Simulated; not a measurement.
# YZnPO: one candidate structure, part 3 of 3

Where does YZnPO go from the start given, structure listed in a database for this formula (R-3m, No. 166)?

DFT PBE, scalar-relativistic, plane waves, PAW. Earlier steps stand in the parts before.

**4. Changed: xc lda, hubbard.sites [{species: Y, l: d, u_eff: 8.0}], hubbard.double_counting amf, ecutwfc left out**

input.yaml reads:

```yaml
crystal:
  lattice:
    - [1.948477067, 1.1249537591, 10.1416633499]
    - [-1.948477067, 1.1249537591, 10.1416633499]
    - [0.0, -2.2499075183, 10.1416633499]
  atoms:
    - { symbol: "Y", position: [0.3796225126, 0.3796225126, 0.3796225126] }
    - { symbol: "Y", position: [0.6203774874, 0.6203774874, 0.6203774874] }
    - { symbol: Zn, position: [0.1963086308, 0.1963086308, 0.1963086308] }
    - { symbol: Zn, position: [0.8036913692, 0.8036913692, 0.8036913692] }
    - { symbol: P, position: [0.8881758441, 0.8881758441, 0.8881758441] }
    - { symbol: P, position: [0.1118241559, 0.1118241559, 0.1118241559] }
    - { symbol: O, position: [0.3054243663, 0.3054243663, 0.3054243663] }
    - { symbol: O, position: [0.6945756337, 0.6945756337, 0.6945756337] }
kpoints:
  mp_grid: { grid: [12, 12, 12] }
hamiltonian:
  xc: lda
  hubbard: { sites: [{ species: "Y", l: d, u_eff: 8.0 }], double_counting: amf }
scf:
  occupations: { method: gaussian, width: 0.02 }
output:
  forces: true
  eigenvalues: true
  stress: true
```

On the command line:

```sh
> dft run input.yaml --threads 1 --pin off --max-ram 2560MiB --backend cpu --events-out ev --progress --plain --runs-dir out
```

Output:

```text
Warning: RAYON_NUM_THREADS=1 ignored (pool sized by the plan → 1); use --threads N
basis.fft_grid_basis auto: the FFT boxes are laid along the combinations [[1, 0, -1], [0, 1, -1], [0, 0, 1]] of the cell's own vectors, 3.897, 3.897 and 10.388 Å long. The dense box has 27×27×72 points. Along the cell's own vectors, as sized, it would have 72×72×72, 7.11 times as many. Of the 12 symmetry operations that the crystal satisfies within crystal.symmetry.tolerance (time reversal apart; of a slab, those that keep its plane) the dense box along the cell's own vectors carries 12, and the one as laid loses 8 of those. basis.fft_grid_basis: typed keeps the cell's own vectors: state it where this run's energies or levels are differenced outside the engine with another run's, or held beside a run that keeps those vectors.
Y: projections on atomic orbitals take those of the free atom [Ar 3d10] 4s2 4p6 4d1 5s2, of charge +0.00 (hamiltonian.pseudopotentials.projection_atoms); the dataset's partial waves leave at most 3.7e-6 of an orbital's norm unspanned inside its sphere
Zn: projections on atomic orbitals take those of the free atom [Ar] 3d10 4s2, of charge +0.00 (hamiltonian.pseudopotentials.projection_atoms); the dataset's partial waves leave at most 6.8e-7 of an orbital's norm unspanned inside its sphere
P: projections on atomic orbitals take those of the free atom [Ne] 3s2 3p3, of charge +0.00 (hamiltonian.pseudopotentials.projection_atoms); the dataset's partial waves leave at most 1.0e-7 of an orbital's norm unspanned inside its sphere
O: projections on atomic orbitals take those of the free atom [He] 2s2 2p4, of charge +0.00 (hamiltonian.pseudopotentials.projection_atoms); the dataset's partial waves leave at most 1.9e-8 of an orbital's norm unspanned inside its sphere
Engine: dft, x86_64-unknown-linux-gnu
Pseudopotentials: kind: paw
Pseudopotential: Y, paw, valence charge 11, recommended cutoff 420 eV (normal), Y.paw
Pseudopotential: Zn, paw, valence charge 12, recommended cutoff 420 eV (normal), Zn.paw
Pseudopotential: P, paw, valence charge 5, recommended cutoff 420 eV (normal), P.paw
Pseudopotential: O, paw, valence charge 6, recommended cutoff 420 eV (normal), O.paw
Functional definition: SPW92
  exchange = slater_x
  correlation = pw_c
Crystal: 8 atoms, lattice volume = 133.380 Å³
Basis set: ecut = 420 eV, 2661 PW (Γ), FFT grids on a1−a3, a2−a3, a3
Bands: 42, of which v1, the nominal top of the filled ones, is band 34 counted from 1 (33 counted from 0)
Symmetry: 12 space group operations
Space group: R-3m (ITA 166), of the structure as read, at distance tolerance 5.1e-5 Å
k-points: 189 of 1728
Non-local potential: Y, projectors of the file, l = 0: 3, l = 1: 2, l = 2: 2, l = 3: 1
Non-local potential: Zn, projectors of the file, l = 0: 2, l = 1: 2, l = 2: 3, l = 3: 1
Non-local potential: P, projectors of the file, l = 0: 2, l = 1: 2, l = 2: 2
Non-local potential: O, projectors of the file, l = 0: 2, l = 1: 2, l = 2: 1
PAW form: soft (Blöchl's): semilocal exchange-correlation on the pseudo side does not see the compensation charge
PAW frozen core: Y, regenerated for the run's functional, and the local potential with it (the file was generated under x = pbe(κ = 0.804, μ = 0.2195149727645171), c = pbe(β = 0.06672455060314922))
PAW frozen core: Zn, regenerated for the run's functional, and the local potential with it (the file was generated under x = pbe(κ = 0.804, μ = 0.2195149727645171), c = pbe(β = 0.06672455060314922))
PAW frozen core: P, regenerated for the run's functional, and the local potential with it (the file was generated under x = pbe(κ = 0.804, μ = 0.2195149727645171), c = pbe(β = 0.06672455060314922))
PAW frozen core: O, regenerated for the run's functional, and the local potential with it (the file was generated under x = pbe(κ = 0.804, μ = 0.2195149727645171), c = pbe(β = 0.06672455060314922))
PAW one-centre angular grid: Y, 590 points (default); XC on 64 Gauss nodes
PAW one-centre angular grid: Zn, 590 points (default); XC on 64 Gauss nodes
PAW one-centre angular grid: P, 110 points (default); XC on 64 Gauss nodes
PAW one-centre angular grid: O, 110 points (default); XC on 64 Gauss nodes
Initial density: superposition of atomic densities (chi_scale 0.1, normalization cell, long waves of neutral atoms under a Hubbard term (reshape's long-wave potential 1.85 eV rms, cloud 2.97 Å wide))
Initial wavefunctions: pseudopotential atomic-orbital guess
Functional: x = slater, c = lda
SCF iter   1: F=—  HF=-16558.825474 eV  |F-HF|=—  |Δ(HF+E_count)|=         —  Δρ=7.49e-2  dr2=1.14e1  ethr=3.10e-3  ⟨swp⟩=9.2  Hψ=38764  notcnv=0  defer=1
preconditioner: auto → Resta (q_TF=auto, 2.439 Å⁻¹)  ε∞=5.2  [insulator: Δε(μ)=1.249 eV  Ē_g=12.609 eV  σ=0.020 eV  W_gap=1.00  n_scr=36 (ndim 8)  ℏωp=25.7 eV  f_vac=0.000  D(μ)=0.00/eV (n_scr^D=0)  ε∞_Penn≈5.2]
SCF iter   2: F=—  HF=-16557.048168 eV  |F-HF|=—  |Δ(HF+E_count)|=    1.78e0  Δρ=3.32e-2  dr2=1.81e0  ethr=3.10e-3  ⟨swp⟩=4.0  Hψ=17169  notcnv=0  defer=438
SCF iter   3: F=—  HF=-16556.724132 eV  |F-HF|=—  |Δ(HF+E_count)|=   3.24e-1  Δρ=1.32e-2  dr2=5.07e-1  ethr=2.67e-3  ⟨swp⟩=2.2  Hψ=15497  notcnv=0  defer=429
SCF iter   4: F=—  HF=-16556.653756 eV  |F-HF|=—  |Δ(HF+E_count)|=   7.04e-2  Δρ=6.17e-3  dr2=1.51e-1  ethr=7.46e-4  ⟨swp⟩=3.1  Hψ=9688  notcnv=0  defer=430
SCF iter   5: F=—  HF=-16556.626296 eV  |F-HF|=—  |Δ(HF+E_count)|=   2.75e-2  Δρ=2.96e-3  dr2=1.49e-2  ethr=2.22e-4  ⟨swp⟩=4.1  Hψ=15595  notcnv=0  defer=429
SCF iter   6: F=—  HF=-16556.621936 eV  |F-HF|=—  |Δ(HF+E_count)|=   4.36e-3  Δρ=9.07e-4  dr2=1.67e-3  ethr=2.19e-5  ⟨swp⟩=3.2  Hψ=13595  notcnv=0  defer=428
SCF iter   7: F=—  HF=-16556.621869 eV  |F-HF|=—  |Δ(HF+E_count)|=   6.69e-5  Δρ=2.63e-4  dr2=1.43e-4  ethr=2.46e-6  ⟨swp⟩=2.0  Hψ=11312  notcnv=0  defer=428
SCF iter   8: F=—  HF=-16556.621886 eV  |F-HF|=—  |Δ(HF+E_count)|=   1.61e-5  Δρ=9.42e-5  dr2=1.49e-5  ethr=2.11e-7  ⟨swp⟩=2.0  Hψ=9655  notcnv=0  defer=428
SCF iter   9: F=—  HF=-16556.621889 eV  |F-HF|=—  |Δ(HF+E_count)|=   2.99e-6  Δρ=2.30e-5  dr2=5.55e-7  ethr=2.18e-8  ⟨swp⟩=2.0  Hψ=10382  notcnv=0  defer=428
SCF iter  10: F=-16556.621889 eV  HF=-16556.621889 eV  |F-HF|=1.41e-9  |Δ(HF+E_count)|=   1.78e-7  Δρ=4.27e-6  dr2=2.40e-8  ethr=1.47e-10  ⟨swp⟩=14.4  Hψ=42321  notcnv=0
SCF 1 converged in 10 iterations: F = -16556.621889 eV  dr2 = 2.40e-8
SCF converged after 10 iterations
Free energy (F): -16556.621889 eV
Harris-Foulkes:  -16556.621889 eV  (|F-HF|=1.41e-9)
Internal energy: -16556.621889 eV  (E = F + TS)
E sigma→0 (E₀):  -16556.621889 eV
Fermi energy:    10.420791 eV
--- Per-component energies (eV) ---
  E_band       = -118.127196
  E_kinetic    = 1363.995429
  E_local      = -5564.337407  (includes V_loc(G=0)·N_el)
  E_nonlocal   = 1506.912617
  E_hartree    = 2193.216368
  E_xc         = -886.276304
  E_vxc        = -818.067660  (∫ρ·V_xc dr)
  E_hubbard    = -0.160267  (on-site DFT+U / exact-exchange correction)
  E_vhub       = -0.320532  (the Hubbard potential's part of the band-sum identity)
  E_paw        = -10331.489643  (= ΣΔE_a)
  E_vpaw       = -992.750502  (= ΣTr[D̂ρ^β])
  E_aug_tail   = 0.004240  (compensation charges beyond the density's cutoff)
  E_ewald      = -4842.688922
  E_core_change = 4.202000  (= ΣΔE_core)
  E_smearing   = -0.000000  (= −TS)
  E_closure    = -0.000000  (closes the sum)
  Σ components = -16556.621889   (vs F -16556.621889, Δ=0.00e0)
DFT+U double counting: amf (around mean field; hamiltonian.hubbard.double_counting)
--- Forces (eV/Å), atoms counted from 1 ---
  atom   1  Y      0.00000000     0.00000000    -0.29121280
  atom   2  Y      0.00000000    -0.00000000     0.29121280
  atom   3  Zn     0.00000000    -0.00000000     0.02363373
  atom   4  Zn     0.00000000     0.00000000    -0.02363373
  atom   5  P      0.00000000     0.00000000    -0.14809913
  atom   6  P      0.00000000    -0.00000000     0.14809913
  atom   7  O      0.00000000    -0.00000000     0.10269436
  atom   8  O      0.00000000     0.00000000    -0.10269436
  max |Σ_I F_I| component: 5.55e-17 eV/Å
--- Stress (GPa, compression-positive) ---
       -7.587427       0.000000      -0.000000
        0.000000      -7.587427      -0.000000
        0.000000      -0.000000      -7.221297
  P = ⅓ Tr σ = -7.4654 GPa (-74.654 kbar)
--- Band table (eV; the first three rows and the last of 189) ---
  k-point 0: bands = ["-32.5837", "-32.5412", "-13.1766", "-12.5824", "-12.5824", "-12.5593", "-12.5091", "-12.5091", "-8.0220", "-7.9706", "-2.0566", "-1.1485", "2.1668", "2.1668", "2.2658", "2.2658", "2.3546", "2.5110", "2.5110", "2.6742", "2.8022", "2.8022", "4.4202", "4.7635", "4.7635", "5.3408", "5.4364", "5.4364", "6.2490", "8.8567", "9.1777", "9.1777", "9.7764", "9.7764", "10.9947", "11.3601", "12.3604", "12.6431", "12.6431", "13.0415", "13.0415", "13.7628"]
  k-point 1: bands = ["-32.5816", "-32.5401", "-13.1787", "-12.6518", "-12.5886", "-12.5358", "-12.5306", "-12.5125", "-7.9816", "-7.9337", "-1.9987", "-1.1085", "2.1604", "2.1789", "2.2537", "2.2776", "2.3629", "2.5072", "2.5332", "2.6758", "2.7769", "2.8019", "4.4489", "4.7488", "4.7885", "5.1763", "5.5042", "5.6490", "6.2713", "8.4946", "8.8873", "8.9851", "9.2857", "9.6607", "11.1768", "11.7313", "12.5221", "12.7992", "12.8697", "13.1954", "13.2150", "13.7339"]
  k-point 2: bands = ["-32.5759", "-32.5374", "-13.1888", "-12.7783", "-12.6053", "-12.5877", "-12.5247", "-12.5221", "-7.8768", "-7.8380", "-1.8296", "-0.9941", "2.1474", "2.2133", "2.2364", "2.3084", "2.3839", "2.4989", "2.5889", "2.6730", "2.7198", "2.8005", "4.5302", "4.7241", "4.8590", "5.0632", "5.6917", "5.8933", "6.2523", "7.4649", "8.2982", "8.5595", "8.8079", "9.3665", "11.6023", "11.9794", "12.4768", "13.0418", "13.1675", "13.3905", "13.5796", "13.7870"]
  k-point 188: bands = ["-32.5838", "-32.5410", "-13.1764", "-12.5824", "-12.5824", "-12.5595", "-12.5091", "-12.5091", "-8.0218", "-7.9698", "-2.0931", "-1.0971", "2.1661", "2.1661", "2.2662", "2.2662", "2.3897", "2.5113", "2.5113", "2.6710", "2.8024", "2.8024", "4.3961", "4.7650", "4.7650", "4.9324", "5.4334", "5.4334", "6.9739", "8.3307", "9.1496", "9.1496", "9.8466", "9.8466", "11.2005", "11.7130", "12.6138", "12.6792", "12.6792", "12.7317", "12.7317", "12.9030"]
Occupation matrices written to <dir>
```

Run time: 30 s. Hardware: 1 thread of AMD EPYC 9R45 (Zen 5), shared host; peak memory 1.6 GiB.

```tsv
run	ending	energy change	pressure (GPa)	gap (eV)	force (eV/Å)	cycles	time
step 3	converged	-	0.0	1.33	0.01	-	1.9 min
variant	converged	not comparable	-7.5	1.15	0.29	10	30 s
```

Total energies don't compare across a change of functional; the pressure goes from 0.0 to -7.5 GPa, the gap on the mesh goes from 1.33 to 1.15 eV and the largest force goes from 0.01 to 0.29 eV/Å. The Hubbard U changed too.

**5. Results**

The summary covers parts 1 to 3. Changes of volume or cell count from the first structure of part 1.

Formation energies count from the elements, computed with the same settings in runs not shown here.

| quantity | value |
| --- | --- |
| cell (conventional) | a = 3.897 Å, b = 3.897 Å, c = 30.425 Å, α = 90.00°, β = 90.00°, γ = 120.00° |
| space group | R-3m (No. 166) |
| volume | 16.67 Å³/atom |
| gap on the mesh | 1.33 eV |
| formation energy from the elements | -1.887 eV/atom |

In words: The space group stayed R-3m, and from the first guess the volume went from 16.80 to 16.67 Å³/atom. With -1.89 eV/atom it lies under the elements, which doesn't yet make it stable against other compounds of them.
